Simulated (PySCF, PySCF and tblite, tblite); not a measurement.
# CF3CH(OH)CH3 (C₃H₅F₃O): conformers and averaged spectra, part 2 of 2

PySCF and tblite. Atoms count from 0. Earlier steps stand in the parts before.

### 10 Couplings, conformer 1: B3LYP/pcJ-1

What the job is given:

```
{"job": {"xc": "B3LYP", "basis": "pcJ-1", "kind": "j"}, "charge": 0, "multiplicity": 1}
C      1.212264    -0.292303     0.478598
C      0.168938     0.284123    -0.460457
O     -0.005005     1.661187    -0.308591
C     -1.174971    -0.413371    -0.295640
F     -1.060402    -1.738303    -0.417495
F     -1.683159    -0.158272     0.922733
F     -2.062297     0.003935    -1.191490
H      0.890658    -0.180356     1.526170
H      1.382793    -1.360633     0.286858
H      2.157316     0.250450     0.343470
H      0.469245     0.119880    -1.507928
H     -0.294182     1.822978     0.597744
```

Log:

```text
coarse grid: 10704 points
cycle   1  E = -491.8319102281  dE =  1.012e+00  |g| = 1.109e+00  |ddm| = 2.723e+00
cycle   2  E = -491.5503297170  dE =  2.816e-01  |g| = 1.764e+00  |ddm| = 1.519e+00
cycle   3  E = -492.0302642917  dE = -4.799e-01  |g| = 9.009e-02  |ddm| = 9.874e-01
cycle   4  E = -492.0312812947  dE = -1.017e-03  |g| = 6.040e-02  |ddm| = 9.833e-02
cycle   5  E = -492.0320488448  dE = -7.676e-04  |g| = 1.038e-02  |ddm| = 4.232e-02
cycle   6  E = -492.0320637378  dE = -1.489e-05  |g| = 4.101e-03  |ddm| = 7.732e-03
cycle   7  E = -492.0320663602  dE = -2.622e-06  |g| = 5.701e-04  |ddm| = 2.594e-03
final grid: 106504 points
cycle   8  E = -492.1025550840  dE = -2.064e-04  |g| = 7.373e-03  |ddm| = 1.950e-02
cycle   9  E = -492.1025472649  dE =  7.819e-06  |g| = 9.891e-03  |ddm| = 9.714e-03
cycle  10  E = -492.1025637771  dE = -1.651e-05  |g| = 7.695e-04  |ddm| = 5.617e-03
cycle  11  E = -492.1025638133  dE = -3.619e-08  |g| = 5.582e-04  |ddm| = 7.206e-04
cycle  12  E = -492.1025638726  dE = -5.934e-08  |g| = 4.498e-05  |ddm| = 3.411e-04
cycle  13  E = -492.1025638728  dE = -1.943e-10  |g| = 2.568e-05  |ddm| = 3.795e-05
converged SCF energy = -492.1025638728

Indirect spin-spin couplings (Hz)
  i      j    bonds     total        FC       PSO       DSO        SD
  0 C    1 C    1     38.259    38.886    -0.907     0.280         -
  0 C    2 O    2     -0.014    -0.537     0.517     0.006         -
  0 C    3 C    2      1.317     1.340    -0.125     0.102         -
  0 C    4 F    3     -0.479     0.092    -0.573     0.104    -0.102
  0 C    5 F    3      0.327     0.734    -0.383     0.055    -0.080
  0 C    6 F    3      4.657     3.409     1.022    -0.358     0.584
  0 C    7 H    1    131.525   129.659     1.058     0.808         -
  0 C    8 H    1    134.110   132.339     1.002     0.769         -
  0 C    9 H    1    139.389   137.673     0.989     0.726         -
  0 C   10 H    2     -1.988    -1.908    -0.030    -0.050         -
  0 C   11 H    3      1.020     0.948     0.026     0.046         -
  1 C    2 O    1     21.389    21.735    -0.200    -0.146         -
  1 C    3 C    1     64.464    65.376    -1.389     0.476         -
  1 C    4 F    2     36.348    39.270    -3.494     0.167     0.405
  1 C    5 F    2     33.310    32.555    -0.883     0.165     1.474
  1 C    6 F    2     29.372    30.379    -2.521     0.137     1.377
  1 C    7 H    2     -5.776    -5.754    -0.118     0.096         -
  1 C    8 H    2     -0.404    -0.436    -0.057     0.088         -
  1 C    9 H    2     -5.264    -5.241    -0.097     0.074         -
  1 C   10 H    1    151.455   150.418    -0.383     1.420         -
  1 C   11 H    2     -3.156    -3.298     0.414    -0.273         -
  2 O    3 C    2     -1.068    -1.513     0.495    -0.051         -
  2 O    4 F    3      0.667     3.680    -0.744     0.221    -2.490
  2 O    5 F    3      3.877     2.196     1.542    -0.012     0.151
  2 O    6 F    3      1.140    -0.073     1.138    -0.026     0.101
  2 O    7 H    3     -1.591    -1.434    -0.191     0.034         -
  2 O    8 H    3     -4.665    -4.846    -0.084     0.264         -
  2 O    9 H    3     -0.769    -0.797     0.031    -0.003         -
  2 O   10 H    2    -15.044   -14.423    -0.642     0.021         -
  2 O   11 H    1    -71.479   -59.363   -11.673    -0.443         -
  3 C    4 F    1   -350.910  -326.935   -34.746     1.475     9.296
  3 C    5 F    1   -338.181  -316.800   -32.810     1.504     9.926
  3 C    6 F    1   -352.792  -324.153   -38.318     1.478     8.200
  3 C    7 H    3      3.275     3.257    -0.274     0.292         -
  3 C    8 H    3      0.298     0.322    -0.278     0.254         -
  3 C    9 H    3     10.791    10.746     0.282    -0.238         -
  3 C   10 H    2     -4.626    -4.724    -0.393     0.492         -
  3 C   11 H    3      1.237     1.329    -0.403     0.311         -
  4 F    5 F    2     73.966    40.788   -16.792    -0.261    50.230
  4 F    6 F    2     57.802    37.854   -27.741    -0.356    48.045
  4 F    8 H    4      4.618     5.244    -1.835     1.390    -0.181
  4 F    9 H    4      1.526     1.578     1.258    -1.203    -0.107
  4 F   10 H    3     -2.245    -2.440     0.468     0.178    -0.451
  4 F   11 H    4     -1.552    -0.933     1.114    -1.587    -0.145
  5 F    6 F    2     56.292    42.712   -34.751    -0.260    48.591
  5 F    7 H    4      1.415     1.413    -1.157     1.349    -0.189
  5 F    8 H    4      0.709     0.401     1.052    -0.513    -0.232
  5 F   10 H    3     16.297    16.342     1.978    -2.078     0.054
  5 F   11 H    4     -0.906    -0.662    -1.880     2.034    -0.398
  6 F    7 H    4     -0.784    -0.555     1.262    -1.458    -0.034
  6 F    8 H    4     -1.437    -1.019     0.977    -1.320    -0.075
  6 F    9 H    4      4.177     3.943     1.556    -1.475     0.154
  6 F   10 H    3      3.717     3.387     0.377     0.458    -0.505
  7 H    8 H    2    -14.764   -14.952     2.172    -1.984         -
  7 H    9 H    2    -13.529   -13.684     2.334    -2.179         -
  7 H   10 H    3     14.792    14.878     2.472    -2.558         -
  8 H    9 H    2    -14.636   -14.773     2.461    -2.323         -
  8 H   10 H    3      2.896     2.913    -0.085     0.069         -
  8 H   11 H    4     -1.009    -0.901     1.672    -1.779         -
  9 H   10 H    3      4.625     4.661     0.121    -0.157         -
  9 H   11 H    4     -0.410    -0.261     0.404    -0.553         -
 10 H   11 H    3     17.503    17.532     4.172    -4.201         -
```

Wall time 41 s (1 thread of Arm Neoverse V1, shared host); peak memory 0.97 GiB.

Key values: HOMO -8.35 eV, LUMO 0.94 eV; dipole 1.96 D.

### 11 Couplings, conformer 2: B3LYP/pcJ-1

What the job is given:

```
{"job": {"xc": "B3LYP", "basis": "pcJ-1", "kind": "j"}, "charge": 0, "multiplicity": 1}
C     -1.296691     0.403260     0.367576
C     -0.130275    -0.209362    -0.372601
O     -0.195425    -1.597955    -0.242994
C      1.203267     0.296703     0.163142
F      1.357182     1.601520    -0.071177
F      1.341224     0.096822     1.471003
F      2.213339    -0.347020    -0.447373
H     -1.254405     0.116709     1.427741
H     -1.281262     1.498797     0.287922
H     -2.234563     0.026113    -0.060112
H     -0.151810     0.108401    -1.435086
H      0.563268    -1.981473    -0.697611
```

Log:

```text
coarse grid: 10704 points
cycle   1  E = -491.8297614728  dE =  1.018e+00  |g| = 1.112e+00  |ddm| = 2.719e+00
cycle   2  E = -491.5362287461  dE =  2.935e-01  |g| = 1.782e+00  |ddm| = 1.573e+00
cycle   3  E = -492.0300539497  dE = -4.938e-01  |g| = 8.598e-02  |ddm| = 1.037e+00
cycle   4  E = -492.0308550683  dE = -8.011e-04  |g| = 6.190e-02  |ddm| = 9.628e-02
cycle   5  E = -492.0316301195  dE = -7.751e-04  |g| = 8.896e-03  |ddm| = 4.126e-02
cycle   6  E = -492.0316398189  dE = -9.699e-06  |g| = 3.981e-03  |ddm| = 6.416e-03
cycle   7  E = -492.0316423949  dE = -2.576e-06  |g| = 4.729e-04  |ddm| = 2.599e-03
final grid: 106504 points
cycle   8  E = -492.1030449339  dE = -2.048e-04  |g| = 7.860e-03  |ddm| = 1.752e-02
cycle   9  E = -492.1030352249  dE =  9.709e-06  |g| = 1.091e-02  |ddm| = 1.008e-02
cycle  10  E = -492.1030545902  dE = -1.937e-05  |g| = 6.928e-04  |ddm| = 5.899e-03
cycle  11  E = -492.1030546153  dE = -2.502e-08  |g| = 5.287e-04  |ddm| = 6.955e-04
cycle  12  E = -492.1030546715  dE = -5.623e-08  |g| = 4.371e-05  |ddm| = 3.416e-04
cycle  13  E = -492.1030546717  dE = -1.919e-10  |g| = 2.474e-05  |ddm| = 3.758e-05
converged SCF energy = -492.1030546717

Indirect spin-spin couplings (Hz)
  i      j    bonds     total        FC       PSO       DSO        SD
  0 C    1 C    1     41.731    42.355    -0.904     0.280         -
  0 C    2 O    2    -10.760   -10.909     0.159    -0.011         -
  0 C    3 C    2     -0.628    -0.589    -0.142     0.103         -
  0 C    4 F    3     -0.941    -0.651    -0.228     0.050    -0.112
  0 C    5 F    3      2.021     2.664    -0.698     0.088    -0.033
  0 C    6 F    3      3.381     2.145     0.955    -0.356     0.638
  0 C    7 H    1    136.934   135.241     0.884     0.809         -
  0 C    8 H    1    133.319   131.504     1.041     0.774         -
  0 C    9 H    1    138.998   137.281     0.984     0.733         -
  0 C   10 H    2     -2.262    -2.203    -0.019    -0.041         -
  0 C   11 H    3     10.174    10.216     0.683    -0.724         -
  1 C    2 O    1     21.153    21.542    -0.241    -0.148         -
  1 C    3 C    1     64.242    65.172    -1.406     0.476         -
  1 C    4 F    2     37.414    40.634    -3.738     0.171     0.347
  1 C    5 F    2     30.472    29.561    -1.011     0.136     1.786
  1 C    6 F    2     30.589    31.692    -2.408     0.161     1.144
  1 C    7 H    2     -6.577    -6.561    -0.117     0.102         -
  1 C    8 H    2      0.345     0.343    -0.092     0.094         -
  1 C    9 H    2     -5.668    -5.628    -0.108     0.068         -
  1 C   10 H    1    146.683   145.565    -0.314     1.432         -
  1 C   11 H    2     -2.590    -2.638     0.351    -0.304         -
  2 O    3 C    2     -1.086    -1.519     0.482    -0.050         -
  2 O    4 F    3      3.353     4.757     0.450     0.220    -2.073
  2 O    5 F    3      1.209     0.168     0.827    -0.007     0.221
  2 O    6 F    3      5.495     3.445     1.991    -0.020     0.079
  2 O    7 H    3     -2.056    -1.953    -0.048    -0.055         -
  2 O    8 H    3    -14.230   -14.299    -0.185     0.254         -
  2 O    9 H    3     -2.086    -1.974    -0.071    -0.041         -
  2 O   10 H    2     -3.150    -2.718    -0.544     0.112         -
  2 O   11 H    1    -72.705   -60.802   -11.470    -0.433         -
  3 C    4 F    1   -349.503  -325.075   -35.121     1.470     9.224
  3 C    5 F    1   -355.365  -326.992   -38.202     1.495     8.334
  3 C    6 F    1   -335.253  -314.237   -32.466     1.486     9.964
  3 C    7 H    3      3.340     3.333    -0.271     0.278         -
  3 C    8 H    3      0.998     1.000    -0.296     0.295         -
  3 C    9 H    3     11.695    11.646     0.287    -0.238         -
  3 C   10 H    2     -1.640    -1.720    -0.429     0.509         -
  3 C   11 H    3      1.218     1.306    -0.454     0.365         -
  4 F    5 F    2     56.473    38.677   -29.921    -0.321    48.038
  4 F    6 F    2     78.403    43.628   -14.727    -0.302    49.804
  4 F    7 H    4      0.286     0.051     0.963    -0.523    -0.205
  4 F    8 H    4      2.384     2.782    -1.428     1.245    -0.216
  4 F   10 H    3     -0.474    -0.437     0.070     0.568    -0.674
  4 F   11 H    4     -1.264    -0.214     0.679    -1.496    -0.233
  5 F    6 F    2     57.011    43.456   -35.014    -0.249    48.817
  5 F    7 H    4      1.406     1.594    -1.417     1.436    -0.207
  5 F    8 H    4      0.239    -0.060     0.717    -0.202    -0.216
  5 F    9 H    4      0.584     0.646     1.321    -1.249    -0.134
  5 F   10 H    3     18.347    18.394     1.962    -2.071     0.062
  5 F   11 H    4      0.154     0.083     0.842    -0.552    -0.220
  6 F    7 H    4     -0.522    -0.452     1.320    -1.348    -0.043
  6 F    8 H    4     -1.238    -0.833     0.994    -1.392    -0.006
  6 F    9 H    4      5.224     5.057     1.544    -1.474     0.097
  6 F   10 H    3      1.954     1.267     0.882     0.256    -0.451
  6 F   11 H    4     -2.204    -1.647    -2.350     2.307    -0.514
  7 H    8 H    2    -13.692   -13.862     2.275    -2.106         -
  7 H    9 H    2    -13.953   -14.096     2.336    -2.193         -
  7 H   10 H    3     14.269    14.342     2.490    -2.563         -
  7 H   11 H    4     -0.411    -0.281     2.285    -2.415         -
  8 H    9 H    2    -14.596   -14.735     2.468    -2.329         -
  8 H   10 H    3      2.332     2.348    -0.123     0.107         -
  8 H   11 H    4      4.046     4.162     2.336    -2.452         -
  9 H   10 H    3      5.122     5.164     0.062    -0.104         -
  9 H   11 H    4     -0.151    -0.032     2.322    -2.442         -
 10 H   11 H    3      1.129     1.219     0.229    -0.320         -
```

Wall time 44 s (1 thread of Arm Neoverse V1, shared host); peak memory 0.97 GiB.

In short: HOMO -8.34 eV, LUMO 0.93 eV; dipole 1.51 D.

### 12 The ensemble: properties at PBE0/pcSseg-1 in chloroform

What the job is given:

```
{"job": {"study": "conf", "smiles": "C[C@H](O)C(F)(F)F", "search": {"seed": 9210, "n_embed": 90, "ff_keep": 14, "window": 3.0, "nmax": 8, "temps": [180, 230, 298.15, 330, 400], "t_ref": 298.15, "order": 0.001, "geom": true}, "level": {"nmr": {"xc": "PBE0", "basis": "pcSseg-1", "solvent": "chloroform"}, "sp": {"xc": "B3LYP", "basis": "def2-TZVP", "solvent": "chloroform"}, "j": {"xc": "B3LYP", "basis": "pcJ-1", "top": 4}}, "kind": "conf"}, "charge": 0, "multiplicity": 1}
C     -1.296691     0.403260     0.367576
C     -0.130275    -0.209362    -0.372601
O     -0.195425    -1.597955    -0.242994
C      1.203267     0.296703     0.163142
F      1.357182     1.601520    -0.071177
F      1.341224     0.096822     1.471003
F      2.213339    -0.347020    -0.447373
H     -1.254405     0.116709     1.427741
H     -1.281262     1.498797     0.287922
H     -2.234563     0.026113    -0.060112
H     -0.151810     0.108401    -1.435086
H      0.563268    -1.981473    -0.697611
```

Log:

```text
conformer  sym    E(xTB)   E(DFT)   G(298.15 K)  weight  dipole/D
    1     C1      0.000    0.194    0.372   0.3480    2.299
    2     C1      1.027    0.000    0.000   0.6520    1.809

mean shielding (ppm) by class
class atoms           180 K      230 K   298.15 K      330 K      400 K
  0 C  0            168.407    168.313    168.232    168.205    168.161
  1 C  1            115.484     115.49    115.494    115.496    115.498
  2 O  2            299.767    299.475    299.226    299.144    299.007
  3 C  3             53.133     53.137      53.14     53.141     53.143
  4 F  4,5,6        277.653    277.618    277.588    277.578    277.562
  5 H  7,8,9          29.88     29.881     29.881     29.881     29.881
  6 H  10            27.292     27.298     27.303     27.305     27.307
  7 H  11            29.832     29.856     29.877     29.884     29.895
```

Wall time 2.2 min (1 thread of Arm Neoverse V1, shared host). This counts the runs that the step sums up.

Energies: B3LYP/def2-TZVP in chloroform with D3(BJ).

Conformer by conformer (298 K):

| no. | group | mirror pair | ΔE xTB | ΔE DFT | ΔG | weight (%) | μ (D) | C0–C1–O2–H11 (°) | A, B, C (GHz) |
| --- | --- | --- | --- | --- | --- | --- | --- | --- | --- |
| 1 | C1 | no | 0.00 | 0.19 | 0.37 | 34.8 | 2.30 | -60 | 3.53, 2.44, 2.00 |
| 2 | C1 | no | 1.03 | 0.00 | 0.00 | 65.2 | 1.81 | -179 | 3.55, 2.43, 1.99 |

Energies in kcal/mol. ΔG holds xTB vibrations and rotation, symmetry numbers and mirror pairs.

Weights (%) by temperature:

| no. | 180 K | 230 K | 298 K | 330 K | 400 K |
| --- | --- | --- | --- | --- | --- |
| 2 | 71.9 | 68.3 | 65.2 | 64.2 | 62.5 |
| 1 | 28.1 | 31.7 | 34.8 | 35.8 | 37.5 |

How the weights hang on the way they are made:

| scheme | 2 | 1 | mean μ (D) |
| --- | --- | --- | --- |
| DFT free energy | 65 | 35 | 1.98 |
| DFT energy, symmetry counted | 58 | 42 | 2.01 |
| DFT energy alone | 58 | 42 | 2.01 |
| xTB energy, symmetry counted | 15 | 85 | 2.23 |
| xTB free energy | 19 | 81 | 2.21 |
| lowest conformer only | 100 | 0 | 1.81 |
| equal weights | 50 | 50 | 2.05 |

Shifts against references run at the same level (¹⁹F CFCl3 179.6, ¹⁷O H2O 341.0, ¹³C TMS 185.2, ¹H TMS 31.25 ppm of shielding), by class of atoms, at 298 K:

| atoms | environment | no. 2 | no. 1 | average | measured |
| --- | --- | --- | --- | --- | --- |
| C3 | CF3 carbon | 132.1 | 132.0 | 132.0 | – |
| C1 | sp3 CH bonded to O | 69.7 | 69.6 | 69.7 | – |
| C0 | methyl carbon | 16.0 | 18.6 | 16.9 | – |
| H10 | hydrogen on an sp3 CH bonded to O | 4.00 | 3.84 | 3.94 | – |
| H11 | hydrogen on an alcohol oxygen | 1.60 | 0.93 | 1.37 | – |
| H7, H8, H9 | hydrogen on a methyl carbon | 1.37 | 1.36 | 1.37 | – |
| O2 | alcohol oxygen | 38.9 | 47.0 | 41.7 | – |
| F4, F5, F6 | fluorine of a CF3 group | -98.3 | -97.3 | -98.0 | -82.4 |

Measured: G. Saielli, R. Bini, A. Bagno, Computational 19F NMR. 2. Organic compounds, RSC Adv. 2014, ESI (exp. from Berger-Braun-Kalinowski 1994 and Everett 1995).

Couplings (Hz, B3LYP/pcJ-1; one pair named for each class, the eight largest averages at most for each number of bonds), from conformers that hold 100 % of the weight:

| pair | bonds | no. 2 | no. 1 | average |
| --- | --- | --- | --- | --- |
| C3–F4 | 1 | -346.7 | -347.3 | -346.9 |
| C1–H10 | 1 | 146.7 | 151.5 | 148.3 |
| C0–H7 | 1 | 136.4 | 135.0 | 135.9 |
| O2–H11 | 1 | -72.7 | -71.5 | -72.3 |
| C1–C3 | 1 | 64.2 | 64.5 | 64.3 |
| C0–C1 | 1 | 41.7 | 38.3 | 40.5 |
| C1–O2 | 1 | 21.1 | 21.4 | 21.2 |
| F4–F5 | 2 | 64.0 | 62.7 | 63.5 |
| C1–F4 | 2 | 32.8 | 33.0 | 32.9 |
| H7–H8 | 2 | -14.1 | -14.3 | -14.2 |
| O2–H10 | 2 | -3.1 | -15.0 | -7.3 |
| C0–O2 | 2 | -10.8 | 0.0 | -7.0 |
| C1–H7 | 2 | -4.0 | -3.8 | -3.9 |
| C1–H11 | 2 | -2.6 | -3.2 | -2.8 |
| C3–H10 | 2 | -1.6 | -4.6 | -2.7 |
| H7–H10 | 3 | 7.2 | 7.4 | 7.3 |
| C0–H11 | 3 | 10.2 | 1.0 | 7.0 |
| H10–H11 | 3 | 1.1 | 17.5 | 6.8 |
| F4–H10 | 3 | 6.6 | 5.9 | 6.4 |
| C3–H7 | 3 | 5.3 | 4.8 | 5.2 |
| O2–H7 | 3 | -6.1 | -2.3 | -4.8 |
| O2–F4 | 3 | 3.4 | 1.9 | 2.9 |
| C0–F4 | 3 | 1.5 | 1.5 | 1.5 |
| F4–H11 | 4 | -1.1 | -0.8 | -1.0 |
| F4–H7 | 4 | 0.9 | 1.1 | 1.0 |
| H7–H11 | 4 | 1.2 | -0.5 | 0.6 |

Effective distances for nuclear Overhauser effects, ⟨r⁻⁶⟩^(−1/6) as a mean over all pairs of two classes, so longer than the nearest pair where a class holds remote atoms (Å): H10···H11 2.44; H7···H10 2.61; H7···H11 3.17.

### 13 Results

What follows sums up all 2 parts.

| quantity | value |
| --- | --- |
| conformers | 2; the first in weight is no. 2 (C1), 65 % at 298 K |
| root-mean-square dipole | 1.99 D |
| averaged ¹³C shifts (PBE0/pcSseg-1 in chloroform) | 132.0, 69.7, 16.9 ppm |
| averaged ¹H shifts (PBE0/pcSseg-1 in chloroform) | 3.94, 1.37, 1.37 ppm |
| averaged ¹⁹F shifts (PBE0/pcSseg-1 in chloroform) | -98.0 ppm |

**Reading.** At 298 K conformer 2 holds 65 % of the ensemble (72 % at 180 K, 62 % at 400 K). xTB puts no. 1 lowest, DFT no. 2. Among conformers over 5 %, H11 differs by 0.67 ppm, while the average moves by 0.06 ppm from 180 to 400 K. Against 1 measured ¹⁹F shift the average misses by 15.6 ppm, the leading conformer alone by 15.9 ppm. Vibration is missing from the shifts, so part of that gap is not the functional's. Among vicinal couplings, H10–H11 differs most between the conformers listed (1.1 for no. 2, 17.5 for no. 1; average 6.8 Hz). Protons on O, N, S or Se exchange and bind to solvent, so their values hold for the lone molecule only.
